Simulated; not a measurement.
# CaMgF4: one candidate of a structure search, part 2 of 4

Aim: relax a trial structure of CaMgF4 and see where it ends.

DFT PBE, scalar-relativistic, plane waves, PAW. Earlier steps stand in the parts before.

## 4. Rough relaxation on the coarse mesh

Input file input.yaml:

```yaml
crystal:
  lattice:
    - [3.44582364, 0.0, 0.0]
    - [-1.72291182, 2.98417081, 0.0]
    - [0.0, 0.0, 7.17676514]
  atoms:
    - { symbol: Ca, position: [0.0, 0.0, 0.0] }
    - { symbol: Mg, position: [0.0, 0.0, 0.5] }
    - { symbol: F, position: [0.33333333, 0.66666667, 0.73407727] }
    - { symbol: F, position: [0.33333333, 0.66666667, 0.26592273] }
    - { symbol: F, position: [0.66666667, 0.33333333, 0.73407727] }
    - { symbol: F, position: [0.66666667, 0.33333333, 0.26592273] }
basis:
  ecutwfc: 420
kpoints:
  mp_grid: { grid: [6, 6, 4] }
hamiltonian:
  xc: pbe
scf:
  occupations: { method: gaussian, width: 0.1 }
  lower_state_search: "off"
output:
  forces: true
  stress: true
  eigenvalues: true
relax:
  adjacent_minimum: "off"
  f_tol: 0.04
  max_steps: 70
  cell: { stress_tol: 0.4 }
```

The run is started by

```sh
> dft run input.yaml --threads 1 --pin off --max-ram 2560MiB --backend cpu --events-out ev --progress --plain --runs-dir out
```

The log of the run:

```text
Warning: RAYON_NUM_THREADS=1 ignored (pool sized by the plan → 1); use --threads N
Engine: dft, x86_64-unknown-linux-gnu
Pseudopotentials: kind: paw
Pseudopotential: Ca, paw, valence charge 10, recommended cutoff 420 eV (normal), Ca.paw
Pseudopotential: Mg, paw, valence charge 10, recommended cutoff 420 eV (normal), Mg.paw
Pseudopotential: F, paw, valence charge 7, recommended cutoff 420 eV (normal), F.paw
Functional definition: PBE
  parameter kappa = 0.804
  parameter beta = 0.06672455060314922
  exchange = pbe_x(kappa = kappa, mu = beta*pi^2/3)
  correlation = pbe_c(beta = beta)
Crystal: 6 atoms, lattice volume = 73.798 Å³
Basis set: ecut = 420 eV, 1427 PW (Γ), exchange–correlation on 48×48×96 points (8 copies of the dense FFT grid, shifted against one another)
Bands: 30, of which v1, the nominal top of the filled ones, is band 24 counted from 1 (23 counted from 0)
Symmetry: 24 space group operations
Space group: P6/mmm (ITA 191), of the structure as read, at distance tolerance 4.2e-5 Å
k-points: 21 of 144
Non-local potential: Ca, projectors of the file, l = 0: 3, l = 1: 2, l = 2: 2
Non-local potential: Mg, projectors of the file, l = 0: 3, l = 1: 2, l = 2: 1
Non-local potential: F, projectors of the file, l = 0: 2, l = 1: 2, l = 2: 1
PAW form: soft (Blöchl's): semilocal exchange-correlation on the pseudo side does not see the compensation charge
PAW one-centre angular grid: Ca, 110 points (default); XC on 64 Gauss nodes
PAW one-centre angular grid: Mg, 110 points (default); XC on 64 Gauss nodes
PAW one-centre angular grid: F, 110 points (default); XC on 64 Gauss nodes
Initial density: superposition of atomic densities (neutral atoms: chi_scale 0, normalization atom), corrected by the library's trained network
Initial wavefunctions: pseudopotential atomic-orbital guess
Functional: x = pbe(κ = 0.804, μ = 0.2195149727645171), c = pbe(β = 0.06672455060314922)
SCF iter   1: F=—  HF=-6973.687407 eV  |F-HF|=—  |Δ(HF+E_count)|=         —  Δρ=6.78e-3  dr2=7.45e-2  ethr=1.77e-3  ⟨swp⟩=8.4  Hψ=3357  notcnv=0
preconditioner: auto → Resta (q_TF=auto, 2.540 Å⁻¹)  ε∞=4.5  [insulator: Δε(μ)=0.171 eV  Ē_g=14.166 eV  σ=0.100 eV  W_gap=0.73  n_scr=22 (ndim 8)  ℏωp=26.6 eV  f_vac=0.002  D(μ)=1.02/eV (n_scr^D=2)  ε∞_Penn≈4.5]
SCF iter   2: F=—  HF=-6973.677645 eV  |F-HF|=—  |Δ(HF+E_count)|=   9.76e-3  Δρ=2.22e-3  dr2=4.99e-3  ethr=1.55e-4  ⟨swp⟩=1.8  Hψ=825  notcnv=0  defer=20
preconditioner: auto → Kerker (q_TF=auto, 2.540 Å⁻¹)  [metal: Δε(μ)=0.051 eV  Ē_g=14.048 eV  σ=0.100 eV  W_gap=0.28  n_scr=22 (ndim 8)  ℏωp=26.6 eV  f_vac=0.002  D(μ)=1.57/eV (n_scr^D=4)]
SCF iter   3: F=—  HF=-6973.677015 eV  |F-HF|=—  |Δ(HF+E_count)|=   6.30e-4  Δρ=1.06e-3  dr2=1.30e-3  ethr=1.04e-5  ⟨swp⟩=1.0  Hψ=599  notcnv=0  defer=20
SCF iter   4: F=—  HF=-6973.676817 eV  |F-HF|=—  |Δ(HF+E_count)|=   1.98e-4  Δρ=2.81e-4  dr2=8.47e-5  ethr=2.70e-6  ⟨swp⟩=2.0  Hψ=815  notcnv=0  defer=20
SCF iter   5: F=—  HF=-6973.675547 eV  |F-HF|=—  |Δ(HF+E_count)|=   1.27e-3  Δρ=1.28e-4  dr2=2.27e-5  ethr=1.76e-7  ⟨swp⟩=2.0  Hψ=1049  notcnv=0  defer=22
SCF iter   6: F=—  HF=-6973.675547 eV  |F-HF|=—  |Δ(HF+E_count)|=   1.31e-7  Δρ=4.26e-5  dr2=2.56e-6  ethr=4.74e-8  ⟨swp⟩=2.2  Hψ=973  notcnv=0  defer=22
SCF iter   7: F=—  HF=-6973.675547 eV  |F-HF|=—  |Δ(HF+E_count)|=   2.98e-7  Δρ=1.67e-5  dr2=2.61e-7  ethr=5.33e-9  ⟨swp⟩=2.2  Hψ=844  notcnv=0  defer=22
SCF iter   8: F=-6973.675547 eV  HF=-6973.675547 eV  |F-HF|=5.61e-9  |Δ(HF+E_count)|=   2.55e-8  Δρ=3.42e-6  dr2=1.89e-8  ethr=2.08e-10  ⟨swp⟩=8.0  Hψ=2669  notcnv=0
SCF 1 converged in 8 iterations: F = -6973.675547 eV  dr2 = 1.89e-8
relax step   1: F+E_penalty+E_count = -6973.67554729 eV  Δ(F+E_penalty+E_count) = +0.000e0 eV  max|allowed force component| = 1.070e-1 eV/Å  Δτ_max = 0.0000 Å  P = +13.161 GPa  Ω = 73.798 Å³  (8 SCF iters, dr2 threshold 1.00e-7 eV, accepted)
Crystal: 6 atoms, lattice volume = 75.345 Å³
Basis set: ecut = 420 eV, 1469 PW (Γ), exchange–correlation on 48×48×96 points (8 copies of the dense FFT grid, shifted against one another)
Initial density: handed on by an earlier stage of this run
Initial wavefunctions: those handed on with the density
iter 1 solved again at ethr=8.67e-5 eV; its pass at ethr=3.10e-3 eV (dr2=4.16e-2 eV) is discarded
SCF iter   1: F=—  HF=-6976.005560 eV  |F-HF|=—  |Δ(HF+E_count)|=         —  Δρ=8.67e-3  dr2=4.18e-2  ethr=8.67e-5  ⟨swp⟩=1.1  Hψ=3548  notcnv=0
preconditioner: auto → Resta (q_TF=auto, 2.531 Å⁻¹)  ε∞=4.3  [insulator: Δε(μ)=0.718 eV  Ē_g=14.519 eV  σ=0.100 eV  W_gap=1.00  n_scr=22 (ndim 8)  ℏωp=26.4 eV  f_vac=0.009  D(μ)=0.00/eV (n_scr^D=0)  ε∞_Penn≈4.3]
SCF iter   2: F=—  HF=-6975.999425 eV  |F-HF|=—  |Δ(HF+E_count)|=   6.14e-3  Δρ=4.68e-3  dr2=8.81e-3  ethr=8.67e-5  ⟨swp⟩=2.0  Hψ=952  notcnv=0
SCF iter   3: F=—  HF=-6975.998804 eV  |F-HF|=—  |Δ(HF+E_count)|=   6.21e-4  Δρ=1.70e-3  dr2=2.59e-3  ethr=1.84e-5  ⟨swp⟩=2.8  Hψ=1070  notcnv=0
SCF iter   4: F=—  HF=-6975.998453 eV  |F-HF|=—  |Δ(HF+E_count)|=   3.51e-4  Δρ=4.69e-4  dr2=7.85e-5  ethr=5.40e-6  ⟨swp⟩=2.0  Hψ=792  notcnv=0
SCF iter   5: F=—  HF=-6975.997331 eV  |F-HF|=—  |Δ(HF+E_count)|=   1.12e-3  Δρ=6.99e-5  dr2=2.59e-6  ethr=1.64e-7  ⟨swp⟩=2.1  Hψ=1033  notcnv=0
SCF iter   6: F=-6975.997333 eV  HF=-6975.997333 eV  |F-HF|=1.04e-7  |Δ(HF+E_count)|=   2.09e-6  Δρ=1.46e-5  dr2=1.72e-7  ethr=1.25e-9  ⟨swp⟩=5.5  Hψ=2678  notcnv=0
the search or the solves at the SCF's close seem to have found levels that the self-consistency loop had missed (the run counts 1). By its estimate they hold under 1e-12 electrons; where the run keeps them, the occupations were computed again with them
SCF 2 converged in 6 iterations: F = -6975.997333 eV  dr2 = 1.72e-7
relax step   2: F+E_penalty+E_count = -6975.99733309 eV  Δ(F+E_penalty+E_count) = -2.322e0 eV  max|allowed force component| = 1.422e-1 eV/Å  Δτ_max = 0.0037 Å  P = +4.868 GPa  Ω = 75.345 Å³  energy of the carried Pulay correction = -5.935e-3 eV  (6 SCF iters, dr2 threshold 6.00e-7 eV, accepted)
Crystal: 6 atoms, lattice volume = 74.639 Å³
Basis set: ecut = 420 eV, 1449 PW (Γ), exchange–correlation on 48×48×96 points (8 copies of the dense FFT grid, shifted against one another)
iter 1 solved again at ethr=2.16e-5 eV; its pass at ethr=3.10e-3 eV (dr2=1.04e-2 eV) is discarded
SCF iter   1: F=—  HF=-6977.320625 eV  |F-HF|=—  |Δ(HF+E_count)|=         —  Δρ=6.85e-3  dr2=1.05e-2  ethr=2.16e-5  ⟨swp⟩=2.0  Hψ=3611  notcnv=0
preconditioner: auto → Resta (q_TF=auto, 2.535 Å⁻¹)  ε∞=4.2  [insulator: Δε(μ)=1.459 eV  Ē_g=14.706 eV  σ=0.100 eV  W_gap=1.00  n_scr=22 (ndim 8)  ℏωp=26.5 eV  f_vac=0.013  D(μ)=0.00/eV (n_scr^D=0)  ε∞_Penn≈4.2]
SCF iter   2: F=—  HF=-6977.322381 eV  |F-HF|=—  |Δ(HF+E_count)|=   1.76e-3  Δρ=3.60e-3  dr2=2.86e-3  ethr=2.16e-5  ⟨swp⟩=2.9  Hψ=951  notcnv=0
SCF iter   3: F=—  HF=-6977.323952 eV  |F-HF|=—  |Δ(HF+E_count)|=   1.57e-3  Δρ=1.20e-3  dr2=7.14e-4  ethr=5.97e-6  ⟨swp⟩=2.1  Hψ=903  notcnv=0
SCF iter   4: F=—  HF=-6977.324064 eV  |F-HF|=—  |Δ(HF+E_count)|=   1.12e-4  Δρ=2.88e-4  dr2=4.67e-5  ethr=1.49e-6  ⟨swp⟩=2.0  Hψ=876  notcnv=0
SCF iter   5: F=—  HF=-6977.323069 eV  |F-HF|=—  |Δ(HF+E_count)|=   9.95e-4  Δρ=4.39e-5  dr2=2.12e-6  ethr=9.72e-8  ⟨swp⟩=2.1  Hψ=1007  notcnv=0
SCF iter   6: F=-6977.323069 eV  HF=-6977.323069 eV  |F-HF|=3.45e-9  |Δ(HF+E_count)|=   1.60e-7  Δρ=1.10e-5  dr2=8.33e-8  ethr=1.25e-9  ⟨swp⟩=5.5  Hψ=2719  notcnv=0
the search or the solves at the SCF's close seem to have found levels that the self-consistency loop had missed (the run counts 1). By its estimate they hold under 1e-12 electrons; where the run keeps them, the occupations were computed again with them
SCF 3 converged in 6 iterations: F = -6977.323069 eV  dr2 = 8.33e-8
relax step   3: F+E_penalty+E_count = -6977.32306884 eV  Δ(F+E_penalty+E_count) = -1.326e0 eV  max|allowed force component| = 1.263e-1 eV/Å  Δτ_max = 0.0076 Å  P = +1.284 GPa  Ω = 74.639 Å³  energy of the carried Pulay correction = -3.241e-3 eV  (6 SCF iters, dr2 threshold 6.00e-7 eV, accepted)
[... 11 lines left out ...]
relax step   4: F+E_penalty+E_count = -6978.11672032 eV  Δ(F+E_penalty+E_count) = -7.937e-1 eV  max|allowed force component| = 1.153e-1 eV/Å  Δτ_max = 0.0072 Å  P = -0.515 GPa  Ω = 72.957 Å³  energy of the carried Pulay correction = +3.278e-3 eV  (6 SCF iters, dr2 threshold 6.00e-7 eV, accepted)
[... 11 lines left out ...]
relax step   5: F+E_penalty+E_count = -6978.45400668 eV  Δ(F+E_penalty+E_count) = -3.373e-1 eV  max|allowed force component| = 8.373e-2 eV/Å  Δτ_max = 0.0133 Å  P = -0.629 GPa  Ω = 70.459 Å³  energy of the carried Pulay correction = +1.324e-2 eV  (6 SCF iters, dr2 threshold 6.00e-7 eV, accepted)
[... 10 lines left out ...]
relax step   6: F+E_penalty+E_count = -6978.47104776 eV  Δ(F+E_penalty+E_count) = -1.704e-2 eV  max|allowed force component| = 8.713e-3 eV/Å  Δτ_max = 0.0187 Å  P = -0.153 GPa  Ω = 69.617 Å³  energy of the carried Pulay correction = +1.668e-2 eV  (5 SCF iters, dr2 threshold 6.00e-7 eV, accepted)
[... 11 lines left out ...]
relax step   7: F+E_penalty+E_count = -6978.57472836 eV  Δ(F+E_penalty+E_count) = -1.037e-1 eV  max|allowed force component| = 7.483e-3 eV/Å  Δτ_max = 0.0000 Å  P = +1.911 GPa  Ω = 69.617 Å³  stress off target by 2.81e0 GPa  SCF on the basis re-selected at this cell (its energy is not comparable with the rows above)  (6 SCF iters)
[... 10 lines left out ...]
relax step   8: F+E_penalty+E_count = -6978.57901837 eV  Δ(F+E_penalty+E_count) = -4.290e-3 eV  max|allowed force component| = 5.549e-3 eV/Å  Δτ_max = 0.0013 Å  P = +1.203 GPa  Ω = 70.039 Å³  energy of the carried Pulay correction = -1.711e-3 eV  (5 SCF iters, dr2 threshold 6.00e-7 eV, accepted)
[... 10 lines left out ...]
relax step   9: F+E_penalty+E_count = -6978.57879809 eV  Δ(F+E_penalty+E_count) = +2.203e-4 eV  max|allowed force component| = 4.076e-3 eV/Å  Δτ_max = 0.0034 Å  P = -0.124 GPa  Ω = 70.978 Å³  energy of the carried Pulay correction = -5.443e-3 eV  (5 SCF iters, dr2 threshold 6.00e-7 eV, accepted)
iter 1 solved again at ethr=5.93e-7 eV; its pass at ethr=3.10e-3 eV (dr2=2.85e-4 eV) is discarded
SCF iter   1: F=—  HF=-6978.585307 eV  |F-HF|=—  |Δ(HF+E_count)|=         —  Δρ=2.39e-4  dr2=6.19e-6  ethr=5.93e-7  ⟨swp⟩=2.2  Hψ=4537  notcnv=0
preconditioner: auto → Resta (q_TF=auto, 2.556 Å⁻¹)  ε∞=4.2  [insulator: Δε(μ)=2.246 eV  Ē_g=15.289 eV  σ=0.100 eV  W_gap=1.00  n_scr=22 (ndim 8)  ℏωp=27.2 eV  f_vac=0.001  D(μ)=0.00/eV (n_scr^D=0)  ε∞_Penn≈4.2]
SCF iter   2: F=—  HF=-6978.584764 eV  |F-HF|=—  |Δ(HF+E_count)|=   5.43e-4  Δρ=1.04e-4  dr2=2.03e-6  ethr=1.29e-8  ⟨swp⟩=2.0  Hψ=1037  notcnv=0
SCF iter   3: F=—  HF=-6978.584766 eV  |F-HF|=—  |Δ(HF+E_count)|=   2.62e-6  Δρ=5.08e-5  dr2=3.06e-7  ethr=4.24e-9  ⟨swp⟩=2.6  Hψ=973  notcnv=0
SCF iter   4: F=—  HF=-6978.584767 eV  |F-HF|=—  |Δ(HF+E_count)|=   1.06e-6  Δρ=2.82e-6  dr2=7.28e-9  ethr=6.38e-10  ⟨swp⟩=2.0  Hψ=873  notcnv=0
SCF iter   5: F=-6978.584767 eV  HF=-6978.584767 eV  |F-HF|=5.55e-11  |Δ(HF+E_count)|=   5.07e-9  Δρ=9.67e-7  dr2=6.90e-10  ethr=8.00e-12  ⟨swp⟩=4.4  Hψ=2164  notcnv=0
SCF 10 converged in 5 iterations: F = -6978.584767 eV  dr2 = 6.90e-10
relax step  10: F+E_penalty+E_count = -6978.58476744 eV  Δ(F+E_penalty+E_count) = -5.969e-3 eV  max|allowed force component| = 4.161e-3 eV/Å  Δτ_max = 0.0000 Å  P = +0.063 GPa  Ω = 70.978 Å³  stress off target by 1.06e-1 GPa  SCF on the basis re-selected at this cell (its energy is not comparable with the rows above)  (5 SCF iters)
basis re-selected at this cell: Δ(F+E_penalty+E_count) = -5.969e-3 eV, ΔP = +0.187 GPa vs the last step (what re-selecting the basis moved, of the pressure what is left beyond the Pulay correction that the steps carried, after the strain that the cell walked since its last selection, with what the two solves' SCF thresholds leave and, on support functions, any second-order correction that the steps lacked; it is no measure of the basis error at this ecutwfc). This SCF's stress stands 1.06e-1 GPa from its target on what of the cell is left free (relax.cell.stress_tol is 4.00e-1 GPa) and its largest allowed force component is 4.16e-3 eV/Å (relax.f_tol is 4.00e-2 eV/Å): within both
SCF converged after 5 iterations
Free energy (F): -6978.584767 eV
Harris-Foulkes:  -6978.584767 eV  (|F-HF|=5.55e-11)
Internal energy: -6978.584767 eV  (E = F + TS)
E sigma→0 (E₀):  -6978.584767 eV
Fermi energy:    7.111589 eV
--- Per-component energies (eV) ---
  E_band       = -553.143141
  E_kinetic    = 1181.916893
  E_local      = -4054.251501  (includes V_loc(G=0)·N_el)
  E_nonlocal   = 451.747547
  E_hartree    = 1423.522921
  E_xc         = -487.508393
  E_vxc        = -620.456133  (∫ρ·V_xc dr)
  E_paw        = -1953.575092  (= ΣΔE_a)
  E_vpaw       = -359.155079  (= ΣTr[D̂ρ^β])
  E_aug_tail   = 0.008132  (compensation charges beyond the density's cutoff)
  E_ewald      = -3540.445274
  E_smearing   = -0.000000  (= −TS)
  E_closure    = -0.000000  (closes the sum)
  Σ components = -6978.584767   (vs F -6978.584767, Δ=0.00e0)
--- Forces (eV/Å), atoms counted from 1 ---
  atom   1  Ca    -0.00000000     0.00000000     0.00000000
  atom   2  Mg    -0.00000000    -0.00000000     0.00000000
  atom   3  F      0.00000000    -0.00000000    -0.00416055
  atom   4  F      0.00000000    -0.00000000     0.00416055
  atom   5  F      0.00000000     0.00000000    -0.00416055
  atom   6  F      0.00000000     0.00000000     0.00416055
  max |Σ_I F_I| component: 4.63e-17 eV/Å
--- Stress (GPa, compression-positive) ---
        0.041667      -0.000000       0.000000
        0.000000       0.041667       0.000000
        0.000000       0.000000       0.105584
  P = ⅓ Tr σ = 0.0630 GPa (0.630 kbar)
--- Band table (eV; the first three rows and the last of 21) ---
  k-point 0: bands = ["-70.0746", "-36.9131", "-36.7812", "-36.7812", "-33.5232", "-16.1027", "-16.0662", "-14.3393", "-14.3393", "-14.3136", "-14.0155", "-13.8447", "0.9432", "1.9821", "1.9821", "2.4697", "2.4697", "3.5933", "3.8288", "4.6703", "4.6703", "4.7110", "4.7110", "4.9577", "8.2323", "11.0225", "12.2049", "12.2049", "12.7558", "12.7558"]
  k-point 1: bands = ["-70.0746", "-36.9133", "-36.7812", "-36.7812", "-33.5227", "-16.2134", "-15.9408", "-14.3393", "-14.3393", "-14.3332", "-13.9927", "-13.8685", "1.2371", "2.0485", "2.0485", "2.3937", "2.3937", "3.0941", "3.9801", "4.5546", "4.5546", "4.7853", "4.8300", "4.8300", "8.7109", "10.8675", "12.2377", "12.2377", "12.5166", "12.7544"]
  k-point 2: bands = ["-70.0746", "-36.9136", "-36.7812", "-36.7812", "-33.5223", "-16.2628", "-15.8763", "-14.3533", "-14.3393", "-14.3393", "-13.9516", "-13.9107", "1.8451", "2.2064", "2.2064", "2.2260", "2.2260", "2.3056", "4.2894", "4.4559", "4.5000", "4.5000", "4.8874", "4.8874", "9.6572", "10.0062", "12.2707", "12.2707", "12.2997", "12.7528"]
  k-point 20: bands = ["-70.0745", "-36.9130", "-36.7829", "-36.7829", "-33.5046", "-15.2935", "-15.2935", "-15.0225", "-15.0225", "-14.6951", "-14.0650", "-14.0650", "0.9680", "1.0851", "3.0074", "3.0074", "3.4143", "3.4143", "3.4205", "3.4205", "3.6587", "3.6587", "5.9287", "5.9493", "10.6703", "11.0266", "12.6922", "12.6922", "12.7033", "12.7033"]
--- Relaxed structure (8 steps of the walk, 8 accepted, 2 SCFs on fresh bases) ---
  F+E_penalty+E_count = -6978.58476744 eV   max|allowed force component| = 4.161e-3 eV/Å   (the final SCF, on the basis selected at the relaxed cell)
  cell:  # Å, volume = 70.9779 Å³
    - [3.7918432412741194, 0.0, 0.0]
    - [-1.8959216206370597, 3.2838325741117136, 0.0]
    - [0.0, 0.0, 5.700224208748373]
  atoms:
    - { symbol: Ca, position: [-1.7944688806043902e-34, -2.2185004164414604e-35, -2.2157102194263436e-19] }
    - { symbol: Mg, position: [-2.3451182977780075e-35, 3.3613642673355546e-36, 0.5] }
    - { symbol: F, position: [0.33333333333333337, 0.6666666666666667, 0.7414036805318261] }
    - { symbol: F, position: [0.33333333333333337, 0.6666666666666667, 0.258596319468174] }
    - { symbol: F, position: [0.6666666666666666, 0.33333333333333337, 0.7414036805318261] }
    - { symbol: F, position: [0.6666666666666666, 0.33333333333333337, 0.258596319468174] }
```

Run time: 16 s. Hardware: 1 thread of Intel Xeon 6975P-C (Granite Rapids), shared host; peak memory 0.41 GiB.

Relaxation path:

| step | E - E(step 1) (eV/cell) | largest force component (eV/Å) | pressure (GPa) | volume (Å³) |
| --- | --- | --- | --- | --- |
| 1 | 0.0000 | 0.1070 | 13.16 | 73.80 |
| 2 | -2.3218 | 0.1422 | 4.87 | 75.35 |
| 3 | -3.6475 | 0.1263 | 1.28 | 74.64 |
| 4 | -4.4412 | 0.1153 | -0.51 | 72.96 |
| 5 | -4.7785 | 0.0837 | -0.63 | 70.46 |
| 6 | -4.7955 | 0.0087 | -0.15 | 69.62 |
| 7 | -4.8992 | 0.0075 | 1.91 | 69.62 |
| 8 | -4.9035 | 0.0055 | 1.20 | 70.04 |
| 9 | -4.9033 | 0.0041 | -0.12 | 70.98 |
| 10 | -4.9092 | 0.0042 | 0.06 | 70.98 |

Step 1 is the start. Steps 7, 10 each repeat the geometry before them on a plane-wave basis chosen anew, so the energy can jump there without any move.

|  | before | after | change |
| --- | --- | --- | --- |
| a (Å) | 3.446 | 3.792 | +10.0 % |
| b (Å) | 3.446 | 3.792 | +10.0 % |
| c (Å) | 7.177 | 5.700 | -20.6 % |
| volume (Å³/atom) | 12.30 | 11.83 | -3.8 % |
| shortest distance (Å) | 1.989 | 2.189 | +10.0 % |
| space group (0.01 Å) | P6/mmm | P6/mmm | same |

The run keeps the 24 symmetry operations of the start, so it could not have lowered the symmetry.

(Part 2 of 4 ends here.)
